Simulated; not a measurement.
# Li2Mg: a listed cell, distorted in several ways, part 2 of 2

Aim: see how energy, forces, stress and gap of Li2Mg answer to moves of single atoms, further strains and shifts. Nothing is relaxed unless a step says so.

DFT PBEsol, scalar-relativistic, plane waves, PAW. The steps go on from the part before.

## 6. A look at that input

The run converged and reported no error. Convergence says nothing about whether the input makes sense.

In the input, scf.occupations.method is fermi_dirac; scf.occupations.width is 1.0. The width is far wider than usual, so occupations near the Fermi level are blurred and the entropy term grows. A Fermi-Dirac width of 1 eV is an electron temperature of 11600 K.

The way back: set scf.occupations.method to gaussian and scf.occupations.width to 0.1.

| run | ending | energy change | pressure (GPa) | gap (eV) | force (eV/Å) | cycles | time |
| --- | --- | --- | --- | --- | --- | --- | --- |
| step 4 | converged | 0 | -1.4 | 0.00 | 0.17 | 6 | 22 s |
| altered | converged | -38.1 meV/atom (σ→0) | 0.9 | 0.00 | 0.16 | 7 | 26 s |

Changing the smearing moves the energy by -38.1 meV/atom (σ→0 values), and the pressure goes from -1.4 to 0.9 GPa.

## 7. A distortion of lower symmetry

Against the listed cell: strain xx, yy, zz, yz, xz, xy = +2.6, +2.9, +3.4, -1.0, +0.3, +0.1 %; atoms moved by 0.10 Å root mean square, at most 0.12 Å.

The input, input.yaml:

```yaml
crystal:
  lattice:
    - [5.6429605676, -1.6951224674, 0.0345343276]
    - [5.6477265917, 1.7109630246, 0.0014369377]
    - [-2.243237807, -0.0697907356, 6.8772340322]
  atoms:
    - { symbol: Li, position: [0.0128915255, -0.0258955708, 0.7219553312] }
    - { symbol: Li, position: [0.6903581636, 0.655335772, 0.5971919411] }
    - { symbol: Li, position: [0.3096418364, 0.344664228, 0.4028080589] }
    - { symbol: Li, position: [0.9871084745, 1.0258955708, 0.2780446688] }
    - { symbol: Mg, position: [0.672193181, 0.656275554, 0.0835742176] }
    - { symbol: Mg, position: [0.327806819, 0.343724446, 0.9164257824] }
basis:
  ecutwfc: 420
kpoints:
  mp_grid: { grid: [12, 12, 6] }
hamiltonian:
  xc: pbesol
scf:
  occupations: { method: gaussian, width: 0.1 }
output:
  forces: true
  stress: true
  eigenvalues: true
```

Launch:

```console
$ dft run input.yaml --threads 1 --pin off --max-ram 1331MiB --backend cpu --events-out ev --progress --plain --runs-dir out
```

Output, shortened:

```text
Warning: RAYON_NUM_THREADS=1 ignored (pool sized by the plan → 1); use --threads N
[...]
Pseudopotentials: kind: paw
Pseudopotential: Li, paw, valence charge 3, recommended cutoff 420 eV (normal), Li.paw
Pseudopotential: Mg, paw, valence charge 10, recommended cutoff 420 eV (normal), Mg.paw
Functional definition: PBEsol
[...]
Crystal: 6 atoms, lattice volume = 132.364 Å³
Basis set: ecut = 420 eV, 2581 PW (Γ), exchange–correlation on 80×80×100 points (8 copies of the dense FFT grid, shifted against one another)
Bands: 22, of which v1, the nominal top of the filled ones, is band 16 counted from 1 (15 counted from 0)
Symmetry: 2 space group operations
Space group: P-1 (ITA 2), of the structure as read, at distance tolerance 5.1e-5 Å
k-points: 436 of 864
[...]
SCF iter   1: F=—  HF=-4636.204068 eV  |F-HF|=—  |Δ(HF+E_count)|=         —  Δρ=1.63e-3  dr2=1.97e-3  ethr=1.77e-3  ⟨swp⟩=6.3  Hψ=48224  notcnv=0  defer=5
[...]
SCF iter   6: F=-4636.200364 eV  HF=-4636.200364 eV  |F-HF|=3.47e-9  |Δ(HF+E_count)|=   4.28e-8  Δρ=2.46e-6  dr2=1.17e-8  ethr=2.44e-10  ⟨swp⟩=6.2  Hψ=44114  notcnv=0
[...]
SCF converged after 6 iterations
Free energy (F): -4636.200364 eV
[...]
E sigma→0 (E₀):  -4636.194292 eV
Entropy (-TS):   -0.012145 eV (-2.024 meV/atom)
Fermi energy:    2.364624 eV
[...]
--- Forces (eV/Å), atoms counted from 1 ---
  atom   1  Li     0.01227201     0.07213547     0.18514871
  atom   2  Li     0.03743140     0.10407258    -0.06832056
  atom   3  Li    -0.03743140    -0.10407258     0.06832056
  atom   4  Li    -0.01227201    -0.07213547    -0.18514871
  atom   5  Mg    -0.21148001     0.09734491    -0.11088159
  atom   6  Mg     0.21148001    -0.09734491     0.11088159
[...]
--- Stress (GPa, compression-positive) ---
       -1.220987      -0.078658      -0.083730
       -0.078658      -1.787982       0.114925
       -0.083730       0.114925      -1.566689
  P = ⅓ Tr σ = -1.5252 GPa (-15.252 kbar)
--- Band table (eV; the first three rows and the last of 436) ---
[... band rows left out ...]
[...]
```

Wall time 31 s (1 thread of an x86-64 CPU, shared host); peak memory 1.1 GiB.

## 8. Changing settings: dr2_threshold 1.0e-06

Edit input.yaml of step 7 so:

```diff
@@ -20,5 +20,6 @@
   occupations: { method: gaussian, width: 0.1 }
+  convergence: { dr2_threshold: 1.0e-06 }
 output:
   forces: true
+  eigenvalues: true
   stress: true
-  eigenvalues: true
```

Launch:

```console
$ dft run input.yaml --threads 1 --pin off --max-ram 1331MiB --backend cpu --events-out ev --progress --plain --runs-dir out
```

Output, shortened:

```text
Warning: scf.convergence.dr2_threshold = 1e-6 eV is looser than this run's default, which is 1e-7 eV or tighter. The error in the forces grows as the threshold's square root, so leave the key out unless less accurate forces are enough
Warning: output.stress: scf.convergence.dr2_threshold = 1e-6 eV is looser than the 6e-10 eV advised for a printed stress (1e-10 eV for each atom of the cell: 6). What an SCF threshold leaves in a stress goes as its square root, and in the free energy as the threshold itself, and one [...]
Warning: RAYON_NUM_THREADS=1 ignored (pool sized by the plan → 1); use --threads N
[...]
[... 4 set-up lines as earlier in the session ...]
[...]
Crystal: 6 atoms, lattice volume = 132.364 Å³
Basis set: ecut = 420 eV, 2581 PW (Γ), exchange–correlation on 80×80×100 points (8 copies of the dense FFT grid, shifted against one another)
Bands: 22, of which v1, the nominal top of the filled ones, is band 16 counted from 1 (15 counted from 0)
[... 2 set-up lines as earlier in the session ...]
k-points: 436 of 864
[...]
SCF iter   1: F=—  HF=-4636.204068 eV  |F-HF|=—  |Δ(HF+E_count)|=         —  Δρ=1.63e-3  dr2=1.97e-3  ethr=1.77e-3  ⟨swp⟩=6.3  Hψ=48224  notcnv=0  defer=5
[...]
SCF iter   6: F=-4636.200364 eV  HF=-4636.200364 eV  |F-HF|=3.73e-9  |Δ(HF+E_count)|=   4.13e-8  Δρ=2.46e-6  dr2=1.16e-8  ethr=2.45e-10  ⟨swp⟩=5.4  Hψ=37211  notcnv=0
[...]
SCF converged after 6 iterations
Free energy (F): -4636.200364 eV
[...]
E sigma→0 (E₀):  -4636.194292 eV
Entropy (-TS):   -0.012145 eV (-2.024 meV/atom)
Fermi energy:    2.364624 eV
[...]
--- Forces (eV/Å), atoms counted from 1 ---
  atom   1  Li     0.01227157     0.07213544     0.18514888
  atom   2  Li     0.03743236     0.10407260    -0.06832056
  atom   3  Li    -0.03743236    -0.10407260     0.06832056
  atom   4  Li    -0.01227157    -0.07213544    -0.18514888
  atom   5  Mg    -0.21148132     0.09734581    -0.11088154
  atom   6  Mg     0.21148132    -0.09734581     0.11088154
[...]
--- Stress (GPa, compression-positive) ---
       -1.220985      -0.078658      -0.083728
       -0.078658      -1.787983       0.114925
       -0.083728       0.114925      -1.566686
  P = ⅓ Tr σ = -1.5252 GPa (-15.252 kbar)
--- Band table (eV; the first three rows and the last of 436) ---
[... band rows left out ...]
[...]
```

It took 31 s on 1 thread of an x86-64 CPU, shared host; peak memory 1.1 GiB.

| run | ending | energy change | pressure (GPa) | gap (eV) | force (eV/Å) | cycles | time |
| --- | --- | --- | --- | --- | --- | --- | --- |
| step 7 | converged | 0 | -1.5 | 0.00 | 0.26 | 6 | 31 s |
| variant | converged | 0.0 meV/atom | -1.5 | 0.00 | 0.26 | 6 | 31 s |

Energy and cycle count are those of the reference, so the change (convergence setting) left the result and the number of cycles as they were.

## 9. A distortion that keeps the symmetry

Against the listed cell: strain xx, yy, zz, yz, xz, xy = -2.4, -4.1, -2.8, +0.0, -0.1, +0.0 %; atoms moved by 0.06 Å root mean square, at most 0.10 Å.

The input, input.yaml:

```yaml
crystal:
  lattice:
    - [5.3697838866, -1.5869371022, -0.007590267]
    - [5.3697838866, 1.5869371022, -0.007590267]
    - [-2.1636529968, 0.0, 6.4751613041]
  atoms:
    - { symbol: Li, position: [0.004953345, 0.004953345, 0.7386454871] }
    - { symbol: Li, position: [0.6694013867, 0.6694013867, 0.5849993591] }
    - { symbol: Li, position: [0.3305986133, 0.3305986133, 0.4150006409] }
    - { symbol: Li, position: [0.995046655, 0.995046655, 0.2613545129] }
    - { symbol: Mg, position: [0.6543647387, 0.6543647387, 0.0932031603] }
    - { symbol: Mg, position: [0.3456352613, 0.3456352613, 0.9067968397] }
basis:
  ecutwfc: 420
kpoints:
  mp_grid: { grid: [12, 12, 6] }
hamiltonian:
  xc: pbesol
scf:
  occupations: { method: gaussian, width: 0.1 }
output:
  forces: true
  stress: true
  eigenvalues: true
  populations: true
```

Launch:

```console
$ dft run input.yaml --threads 1 --pin off --max-ram 1331MiB --backend cpu --events-out ev --progress --plain --runs-dir out
```

Output, shortened:

```text
Warning: RAYON_NUM_THREADS=1 ignored (pool sized by the plan → 1); use --threads N
[...]
[... 4 set-up lines as earlier in the session ...]
[...]
Crystal: 6 atoms, lattice volume = 110.304 Å³
Basis set: ecut = 420 eV, 2157 PW (Γ), exchange–correlation on 80×80×96 points (8 copies of the dense FFT grid, shifted against one another)
Bands: 22, of which v1, the nominal top of the filled ones, is band 16 counted from 1 (15 counted from 0)
[... 1 set-up line as earlier in the session ...]
Space group: C2/m (ITA 12), of the structure as read, at distance tolerance 4.8e-5 Å
k-points: 242 of 864
[...]
SCF iter   1: F=—  HF=-4636.222283 eV  |F-HF|=—  |Δ(HF+E_count)|=         —  Δρ=1.97e-3  dr2=2.48e-3  ethr=1.77e-3  ⟨swp⟩=6.3  Hψ=26682  notcnv=0  defer=10
[...]
E sigma→0 (E₀):  -4636.212125 eV
Entropy (-TS):   -0.011776 eV (-1.963 meV/atom)
Fermi energy:    3.277142 eV
[...]
--- Forces (eV/Å), atoms counted from 1 ---
  atom   1  Li     0.07972803    -0.00000000    -0.09971306
  atom   2  Li    -0.01578796     0.00000000    -0.13112792
  atom   3  Li     0.01578796    -0.00000000     0.13112792
  atom   4  Li    -0.07972803     0.00000000     0.09971306
  atom   5  Mg     0.28904314    -0.00000000    -0.15329603
  atom   6  Mg    -0.28904314     0.00000000     0.15329603
[...]
--- Stress (GPa, compression-positive) ---
        2.086284       0.000000       0.373990
        0.000000       2.879397       0.000000
        0.373990       0.000000       2.035187
  P = ⅓ Tr σ = 2.3336 GPa (23.336 kbar)
--- Band table (eV; the first three rows and the last of 242) ---
[... band rows left out ...]
[...]
--- Löwdin populations: 6 sites ---
  site symbol       q [e]
     0     Li      3.0156
     1     Li      2.9815
     2     Li      2.9815
     3     Li      3.0156
     4     Mg      9.3196
     5     Mg      9.3196
  spilling = 0.042707 (of n_electrons = 32.000000)
```

Wall time 17 s (1 thread of an x86-64 CPU, shared host); peak memory 0.72 GiB.

By site:

| atom | Löwdin electrons |
| --- | --- |
| Li1 | 3.02 |
| Li2 | 2.98 |
| Li3 | 2.98 |
| Li4 | 3.02 |
| Mg5 | 9.32 |
| Mg6 | 9.32 |

The Löwdin counts miss 1.37 of the 32 electrons, which the atomic orbitals do not span, so they are no charges.

## 10. All points side by side

The summary covers parts 1 to 2.

| step | case | energy (meV/atom) | pressure (GPa) | largest force (eV/Å) | gap on the mesh (eV) |
| --- | --- | --- | --- | --- | --- |
|  | listed cell, run earlier | 0 | -0.1 | 0.02 | 0.00 |
| 2 | one atom moved | +18.0 | 0.1 | 0.57 | 0.00 |
| 4 | a change within the space group | +15.2 | -1.4 | 0.17 | 0.00 |
| 7 | a distortion of lower symmetry | +19.9 | -1.5 | 0.26 | 0.00 |
| 9 | a distortion that keeps the symmetry | +17.0 | 2.3 | 0.33 | 0.00 |

Energies are counted from the listed cell, with the smearing taken to zero. A gap of 0.00 means none on the mesh at this level.

At the listed geometry the pressure is -0.1 GPa and the largest force 0.02 eV/Å: close to this functional's equilibrium. The comparable points lie above the listed cell. The costliest is step 7, at 20 meV/atom. Among the distorted cells of the listed formula and level the largest force, 0.57 eV/Å, acts on Li1 in step 2. The pressure is 2.3 GPa in the smallest cell and -1.5 GPa in the largest; between them shape and moved atoms count too. The distorted cells of the listed formula and level show no gap on the mesh.
